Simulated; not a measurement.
# In8P8N: the cost of one run

Program: an electronic-structure code. Level of theory: DFT PBE, scalar-relativistic, plane waves, PAW. These are calculated values, not measurements.

5 further runs of the same task are left out: 5 set aside as unsound or not needed.

## Step 1: The starting structure

It takes space group P6_3mc (No. 186, hexagonal). Conventional cell: a = 4.206 Å, b = 4.206 Å, c = 6.905 Å, α = 90.00°, β = 90.00°, γ = 120.00°. In (site symmetry 3m) is surrounded by 4 P at 2.58 to 2.59 Å. P (site symmetry 3m) has 4 In at 2.58 to 2.59 Å as nearest neighbours.

As a file:

```cif
data_structure
_symmetry_space_group_name_H-M 'P 1'
_symmetry_Int_Tables_number 1
_cell_length_a 4.2063
_cell_length_b 4.2063
_cell_length_c 6.9051
_cell_angle_alpha 90.000
_cell_angle_beta 90.000
_cell_angle_gamma 120.000
_cell_volume 105.80
loop_
_atom_site_label
_atom_site_type_symbol
_atom_site_fract_x
_atom_site_fract_y
_atom_site_fract_z
_atom_site_occupancy
In1 In 0.66667 0.33333 0.50017 1
In2 In 0.33333 0.66667 0.00017 1
P1 P 0.66667 0.33333 0.87483 1
P2 P 0.33333 0.66667 0.37483 1
```

It goes back to an entry of the Materials Project, which need not be the stable form.

It is the result of an earlier relaxation at this level (volume 26.45 Å³/atom; gap on the mesh: 0.50 eV).

The host's static dielectric tensor, from an earlier linear-response run, has a mean of 14.23.

The perfect supercell (rows 0 0 -1; 0 2 0; 2 0 0 in vectors of this cell) comes from an earlier run at this level (16 atoms, E(σ→0) -50825.8091 eV, gap 0.43 eV on its own mesh).

## Step 2: Making the defect

The extra atom is put at (0.821, 0.000, 0.000) of the supercell, the middle of a void of radius 2.72 Å. The other atoms start on their ideal sites. Its neighbours are 3 In at 2.72 Å, 3 P at 2.78 Å, 3 P at 3.21 Å.

## Step 3: Charge state 0

input.yaml reads:

```yaml
crystal:
  lattice:
    - [0.0, 0.0, -6.905050051]
    - [-4.2062756311, 7.2854831037, 0.0]
    - [8.4125512622, 0.0, 0.0]
  atoms:
    - { symbol: In, position: [0.4998315609, 0.1666666667, 0.3333333333] }
    - { symbol: In, position: [0.4998315609, 0.6666666667, 0.3333333333] }
    - { symbol: In, position: [0.4998315609, 0.1666666667, 0.8333333333] }
    - { symbol: In, position: [0.4998315609, 0.6666666667, 0.8333333333] }
    - { symbol: In, position: [0.9998315609, 0.3333333333, 0.1666666667], spin: 0.1 }
    - { symbol: In, position: [0.9998315609, 0.8333333333, 0.1666666667], spin: 0.1 }
    - { symbol: In, position: [0.9998315609, 0.3333333333, 0.6666666667] }
    - { symbol: In, position: [0.9998315609, 0.8333333333, 0.6666666667], spin: 0.1 }
    - { symbol: P, position: [0.1251674391, 0.1666666667, 0.3333333333], spin: 0.1 }
    - { symbol: P, position: [0.1251674391, 0.6666666667, 0.3333333333] }
    - { symbol: P, position: [0.1251674391, 0.1666666667, 0.8333333333], spin: 0.1 }
    - { symbol: P, position: [0.1251674391, 0.6666666667, 0.8333333333], spin: 0.1 }
    - { symbol: P, position: [0.6251674391, 0.3333333333, 0.1666666667], spin: 0.1 }
    - { symbol: P, position: [0.6251674391, 0.8333333333, 0.1666666667], spin: 0.1 }
    - { symbol: P, position: [0.6251674391, 0.3333333333, 0.6666666667] }
    - { symbol: P, position: [0.6251674391, 0.8333333333, 0.6666666667], spin: 0.1 }
    - { symbol: "N", position: [0.8214285714, 0.0, 0.0], spin: 0.1 }
  host:
    lattice:
      - [4.2062756311, 0.0, 0.0]
      - [-2.1031378155, 3.6427415518, 0.0]
      - [0.0, 0.0, 6.905050051]
    atoms:
      - { symbol: In, position: [0.6666666667, 0.3333333333, 0.5001684391] }
      - { symbol: In, position: [0.3333333333, 0.6666666667, 0.0001684391] }
      - { symbol: P, position: [0.6666666667, 0.3333333333, 0.8748325609] }
      - { symbol: P, position: [0.3333333333, 0.6666666667, 0.3748325609] }
basis:
  ecutwfc: 420
  xc_grid: 2
kpoints:
  mp_grid: { grid: [1, 1, 1], shift: [0.0, 0.0, 0.0] }
hamiltonian:
  xc: pbe
scf:
  occupations: { method: gaussian, width: 0.01 }
output:
  forces: true
  stress: false
  eigenvalues: true
  populations: true
  charged_corrections:
    defect_position: [0.82142857, 0.0, 0.0]
    epsilon: [[13.8954, 0.0, 0.0], [0.0, 13.8954, 0.0], [0.0, 0.0, 14.9064]]
magnetization:
  spin_polarized: true
relax:
  adjacent_minimum: "off"
  f_tol: 0.025
  max_steps: 45
```

On the command line:

```
dft run input.yaml --threads 4 --pin off --max-ram 10240MiB --backend cpu --events-out ev --progress --plain --runs-dir out
```

What time and memory should one allow on 4 threads of Intel Xeon at 2.50GHz (Skylake/Cascade Lake), shared host?

About 2.6 min, with a peak of 0.69 GiB.
